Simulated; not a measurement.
# CH₅AlBF: single points with varied inputs, part 2 of 2

Gaussian basis; the settings change from run to run. The steps go on from the part before.

### Step 7. wB97X-V/def2-SVP

Set apart from the defaults: multiplicity 3, high accuracy, the search for lower states set to off.

Input file in.yaml:

```yaml
crystal:
  periodic: [false, false, false]
  atoms:
    - {symbol: F, position_ang: [-1.055357, 0.826781, -0.082438]}
    - {symbol: C, position_ang: [0.339151, 0.986663, -0.535970]}
    - {symbol: B, position_ang: [1.057456, -0.331150, -0.142044]}
    - {symbol: Al, position_ang: [-0.723074, -1.131871, 0.702986]}
    - {symbol: H, position_ang: [0.260444, 1.184960, -1.608843]}
    - {symbol: H, position_ang: [0.691841, 1.891697, -0.032884]}
    - {symbol: H, position_ang: [2.214299, -0.480325, -0.391119]}
    - {symbol: H, position_ang: [-1.681499, -2.042065, -0.184361]}
    - {symbol: H, position_ang: [-1.014661, -0.950988, 2.257574]}
basis:
  gaussian: {orbitals: def2-SVP}
magnetization: {spin_polarized: true, initial_magnetization: 2}
hamiltonian: {xc: {name: wB97X-V}}
accuracy: high
scf: {lower_state_search: off}
output: {forces: true}
```

The run is started by

```sh
$ dft run in.yaml --threads 2 --pin off --events-out ev --progress --plain --max-ram 4352MiB
```

The log of the run (excerpt; [...] marks lines left out):

```text
Functional definition: wB97X-V
  name "wB97X-V"
  cite "Mardirossian & Head-Gordon, Phys. Chem. Chem. Phys. 16, 9904 (2014) doi:10.1039/C3CP54374A"
  cite "Becke, J. Chem. Phys. 107, 8554 (1997) doi:10.1063/1.475007"
  cite "Vydrov & Van Voorhis, J. Chem. Phys. 133, 244103 (2010) doi:10.1063/1.3521275"
[...]
      + integral(e_c_pw_opposite_spin*poly(b97_u_opposite, cos0, cos1)) + vv10(b, c)
[...]
1952 factors; integrals over basis functions are off by at most 3.8e-9 eV
384 factors; integrals over basis functions are off by at most 2.4e-9 eV
[...]
mean field -11096.45793692 eV, -407.7873077325 hartree, gradient 1.3e-8 eV, S^2 2.005722; 0 other end points of the search recorded, 0 dependent functions left out
[...]
reference -11096.45793676 eV, -407.7873077268 hartree; 20, 18 occupied and 65, 67 virtual orbitals, 1952 factors
Total energy: -11096.45793676 eV, -407.7873077268 hartree
Atom 0 at    -1.055357     0.826781    -0.082438 Å, force    -0.216332    -0.342045     0.211642 eV/Å
Atom 1 at     0.339151     0.986663    -0.535970 Å, force    -1.494115     0.260969     0.290752 eV/Å
Atom 2 at     1.057456    -0.331150    -0.142044 Å, force     1.838303    -0.050888    -0.478409 eV/Å
Atom 3 at    -0.723074    -1.131871     0.702986 Å, force    -1.053458     0.765472    -0.054909 eV/Å
Atom 4 at     0.260444     1.184960    -1.608843 Å, force     0.003143    -0.017911    -0.372923 eV/Å
Atom 5 at     0.691841     1.891697    -0.032884 Å, force     0.167978     0.248013     0.223218 eV/Å
Atom 6 at     2.214299    -0.480325    -0.391119 Å, force     0.274988    -0.777766     0.273392 eV/Å
Atom 7 at    -1.681499    -2.042065    -0.184361 Å, force     0.234354    -0.051431    -0.064736 eV/Å
Atom 8 at    -1.014661    -0.950988     2.257574 Å, force     0.245138    -0.034412    -0.028028 eV/Å
Dipole moment:    -0.010648     0.187440    -0.081029 e Å
Checks for a lower state left out: stability, starts, cluster_reference, orbital_swaps, neighbouring_geometries, increment
```

Wall time 22 s (2 threads of AMD EPYC 7B13, shared host).

Largest force 1.900 eV/Å, dipole 0.98 D, ⟨S²⟩ 2.006.

### Step 8. r2SCAN50/aug-pcseg-2

This run has charge +1, multiplicity 2, a grid of angular degree 23.

Edit in.yaml of step 7 so:

```diff
@@ -13,7 +13,6 @@
 basis:
-  gaussian: {orbitals: def2-SVP}
-magnetization: {spin_polarized: true, initial_magnetization: 2}
-hamiltonian: {xc: {name: wB97X-V}}
-accuracy: high
-scf: {lower_state_search: off}
+  gaussian: {orbitals: aug-pcseg-2, final_grid: {core_spheres: 8, valence_spheres: 7, degree: 23}}
+total_charge: 1
+magnetization: {spin_polarized: true, initial_magnetization: 1}
+hamiltonian: {xc: {name: r2SCAN50}}
 output: {forces: true}
```

Same command.

The log of the run (excerpt; [...] marks lines left out):

```text
Functional definition: r2SCAN50
  name "r2SCAN50"
  cite "Bursch, Neugebauer, Ehlert & Grimme, J. Chem. Phys. 156, 134105 (2022) doi:10.1063/5.0086040"
  cite "Furness, Kaplan, Ning, Perdew & Sun, J. Phys. Chem. Lett. 11, 8208 (2020) doi:10.1021/acs.jpclett.0c02405"
  cite "Furness, Kaplan, Ning, Perdew & Sun, J. Phys. Chem. Lett. 11, 9248 (2020) doi:10.1021/acs.jpclett.0c03077"
  parent r2scan
[...]
1347 factors; their error is unknown
[...]
mean field -11095.46933844 eV, -407.7509774085 hartree, gradient 4.3e-5 eV, S^2 0.761789; 2 other end points of the search recorded, 0 dependent functions left out
[...]
reference -11095.46935222 eV, -407.7509779149 hartree; 19, 18 occupied and 284, 285 virtual orbitals, 1347 factors
Total energy: -11095.46935222 eV, -407.7509779149 hartree
Atom 0 at    -1.055357     0.826781    -0.082438 Å, force     1.112654    -0.474234    -0.092891 eV/Å
Atom 1 at     0.339151     0.986663    -0.535970 Å, force    -2.325839    -0.108746     0.684997 eV/Å
Atom 2 at     1.057456    -0.331150    -0.142044 Å, force     2.860234     1.667011    -1.527455 eV/Å
Atom 3 at    -0.723074    -1.131871     0.702986 Å, force    -3.142164    -0.072335     0.891843 eV/Å
Atom 4 at     0.260444     1.184960    -1.608843 Å, force     0.267669    -0.308856     0.233477 eV/Å
Atom 5 at     0.691841     1.891697    -0.032884 Å, force     0.196180    -0.428035    -0.030124 eV/Å
Atom 6 at     2.214299    -0.480325    -0.391119 Å, force    -0.506555    -0.676005     0.440454 eV/Å
Atom 7 at    -1.681499    -2.042065    -0.184361 Å, force     0.771059     0.203712    -0.292352 eV/Å
Atom 8 at    -1.014661    -0.950988     2.257574 Å, force     0.766762     0.197488    -0.307949 eV/Å
Dipole moment:     0.737898    -0.073714    -0.168926 e Å
```

It took 32 s on 2 threads of AMD EPYC 7B13, shared host; peak memory 1.4 GiB.

Largest force 3.646 eV/Å, ⟨S²⟩ 0.762.

### Step 9. wB97/aug-cc-pVTZ

This run has atoms shaken by 0.15 Å.

Input file in.yaml:

```yaml
crystal:
  periodic: [false, false, false]
  atoms:
    - {symbol: F, position_ang: [-0.850548, 0.620696, -0.084054]}
    - {symbol: C, position_ang: [0.081582, 0.930548, -0.384824]}
    - {symbol: B, position_ang: [1.298195, -0.345028, -0.197826]}
    - {symbol: Al, position_ang: [-0.674303, -1.022091, 0.572175]}
    - {symbol: H, position_ang: [0.636959, 1.124475, -1.435605]}
    - {symbol: H, position_ang: [0.565945, 1.681754, -0.216610]}
    - {symbol: H, position_ang: [2.243144, -0.477196, -0.256230]}
    - {symbol: H, position_ang: [-1.748902, -1.878659, -0.421091]}
    - {symbol: H, position_ang: [-1.119823, -1.029137, 2.241141]}
basis:
  gaussian: {orbitals: aug-cc-pVTZ}
hamiltonian: {xc: {name: wB97}}
output: {forces: true}
```

Launched as before.

The log of the run (excerpt; [...] marks lines left out):

```text
Functional definition: wB97
  name "wB97"
  cite "Chai & Head-Gordon, J. Chem. Phys. 128, 084106 (2008) doi:10.1063/1.2834918"
  cite "Becke, J. Chem. Phys. 107, 8554 (1997) doi:10.1063/1.475007"
[...]
  # The coefficients of nought are those of the uniform gas.
[...]
      + integral(e_c_pw_opposite_spin*poly(b97_u_opposite, 1, cos1, cos2, cos3, cos4))
1310 factors; their error is unknown
704 factors; integrals over basis functions are off by at most 3.1e-5 eV
[...]
mean field -11097.50715674 eV, -407.8258658497 hartree, gradient 6.7e-5 eV, S^2 0.000000; 0 other end points of the search recorded, 0 dependent functions left out
[...]
reference -11097.50713705 eV, -407.8258651260 hartree; 19, 19 occupied and 284, 284 virtual orbitals, 1310 factors
Total energy: -11097.50713705 eV, -407.8258651260 hartree
Atom 0 at    -0.850548     0.620696    -0.084054 Å, force   -38.380055    -8.592534    10.003680 eV/Å
Atom 1 at     0.081582     0.930548    -0.384824 Å, force    39.741630     3.249773   -15.662022 eV/Å
Atom 2 at     1.298195    -0.345028    -0.197826 Å, force   -14.057822     2.023329     2.052334 eV/Å
Atom 3 at    -0.674303    -1.022091     0.572175 Å, force     0.076328    -5.138132     1.630307 eV/Å
Atom 4 at     0.636959     1.124475    -1.435605 Å, force    -2.779438    -1.488269    -0.549044 eV/Å
Atom 5 at     0.565945     1.681754    -0.216610 Å, force     3.827092     9.802060     4.396130 eV/Å
Atom 6 at     2.243144    -0.477196    -0.256230 Å, force    10.571423    -0.892202    -1.118973 eV/Å
Atom 7 at    -1.748902    -1.878659    -0.421091 Å, force     0.598162     0.704735     0.618771 eV/Å
Atom 8 at    -1.119823    -1.029137     2.241141 Å, force     0.402680     0.331240    -1.371183 eV/Å
Dipole moment:     0.217765     0.649017    -0.241003 e Å
```

Wall time 14 s (2 threads of AMD EPYC 7B13, shared host); peak memory 0.86 GiB.

Largest force 42.840 eV/Å, dipole 3.49 D.

### Step 10. revPBE0/def2-SVP

Options: atoms shaken by 0.08 Å.

Input file in.yaml:

```yaml
crystal:
  periodic: [false, false, false]
  atoms:
    - {symbol: F, position_ang: [-1.086689, 0.891102, 0.002058]}
    - {symbol: C, position_ang: [0.413487, 1.069331, -0.521458]}
    - {symbol: B, position_ang: [1.007193, -0.354580, -0.256089]}
    - {symbol: Al, position_ang: [-0.818532, -1.094486, 0.792115]}
    - {symbol: H, position_ang: [0.048729, 1.130919, -1.674241]}
    - {symbol: H, position_ang: [0.670102, 1.876943, -0.043197]}
    - {symbol: H, position_ang: [2.332323, -0.481290, -0.177198]}
    - {symbol: H, position_ang: [-1.537797, -2.140599, -0.143981]}
    - {symbol: H, position_ang: [-1.020524, -0.863216, 2.129109]}
basis:
  gaussian: {orbitals: def2-SVP}
hamiltonian: {xc: {name: revPBE0}}
output: {forces: true}
```

The command is unchanged.

The log of the run (excerpt; [...] marks lines left out):

```text
Functional definition: revPBE0
  name "revPBE0"
  cite "Zhang & Yang, Phys. Rev. Lett. 80, 890 (1998) doi:10.1103/PhysRevLett.80.890"
  cite "Adamo & Barone, J. Chem. Phys. 110, 6158 (1999) doi:10.1063/1.478522"
  cite "Perdew, Burke & Ernzerhof, Phys. Rev. Lett. 77, 3865 (1996) doi:10.1103/PhysRevLett.77.3865"
[...]
833 factors; integrals over basis functions are off by at most 1.2e-3 eV
[...]
mean field -11096.44033909 eV, -407.7866610243 hartree, gradient 8.4e-5 eV, S^2 0.000000; 0 other end points of the search recorded, 0 dependent functions left out
[...]
reference -11096.44037762 eV, -407.7866624401 hartree; 19, 19 occupied and 66, 66 virtual orbitals, 833 factors
Total energy: -11096.44037762 eV, -407.7866624401 hartree
Atom 0 at    -1.086689     0.891102     0.002058 Å, force     0.648175    -0.212000     0.279582 eV/Å
Atom 1 at     0.413487     1.069331    -0.521458 Å, force    -4.380818    -6.558601    -5.479589 eV/Å
Atom 2 at     1.007193    -0.354580    -0.256089 Å, force     2.128931     0.488379     1.844429 eV/Å
Atom 3 at    -0.818532    -1.094486     0.792115 Å, force     1.439461    -0.025551    -5.379146 eV/Å
Atom 4 at     0.048729     1.130919    -1.674241 Å, force     1.531481     0.487102     2.333826 eV/Å
Atom 5 at     0.670102     1.876943    -0.043197 Å, force     1.850754     5.349684     2.621268 eV/Å
Atom 6 at     2.332323    -0.481290    -0.177198 Å, force    -2.086577     0.030685    -0.714897 eV/Å
Atom 7 at    -1.537797    -2.140599    -0.143981 Å, force    -0.481949    -0.198905     0.027319 eV/Å
Atom 8 at    -1.020524    -0.863216     2.129109 Å, force    -0.649458     0.639208     4.467208 eV/Å
Dipole moment:     0.279927     0.380256    -0.192595 e Å
```

Wall time 1.4 s (2 threads of AMD EPYC 7B13, shared host).

Largest force 9.604 eV/Å, dipole 2.45 D.

### Step 11. All runs side by side

```csv
level,charge,multiplicity,geometry,functions,energy (eV),time
rPW86-PBE/aug-pcseg-2,0,1,"shaken, point charge",303,-11119.172,6 s
wB97X/cc-pVDZ,0,1,relaxed,85,-11105.976,3.4 s
B3LYP/cc-pVDZ,0,1,scaled,85,-11107.730,0.9 s
B97M-V/pcseg-2,0,3,shaken,194,-11103.354,14 s
SVWN5/pcseg-2,0,1,"shaken, point charge",194,-11041.411,12 s
wB97X-V/def2-SVP,0,3,relaxed,85,-11096.458,22 s
r2SCAN50/aug-pcseg-2,1,2,relaxed,303,-11095.469,32 s
wB97/aug-cc-pVTZ,0,1,shaken,303,-11097.507,14 s
revPBE0/def2-SVP,0,1,shaken,85,-11096.440,1.4 s
```

### Step 12. Outcome

The summary covers parts 1 to 2.

| quantity | value |
| --- | --- |
| runs | 9 |
| quickest | B3LYP/cc-pVDZ, 0.9 s |
| slowest | r2SCAN50/aug-pcseg-2, 32 s |

In words: The runs differ in state or geometry as well as level, so their energies can't be set against each other. r2SCAN50/aug-pcseg-2 took 36 times as long as B3LYP/cc-pVDZ. The jobs differ in tasks and options as well as level. At the PBE0-D4/def2-TZVP geometry and in the same state, runs without warnings or point charges leave forces up to 0.30 eV/Å (wB97X/cc-pVDZ), against 42.8 eV/Å where the atoms were moved.
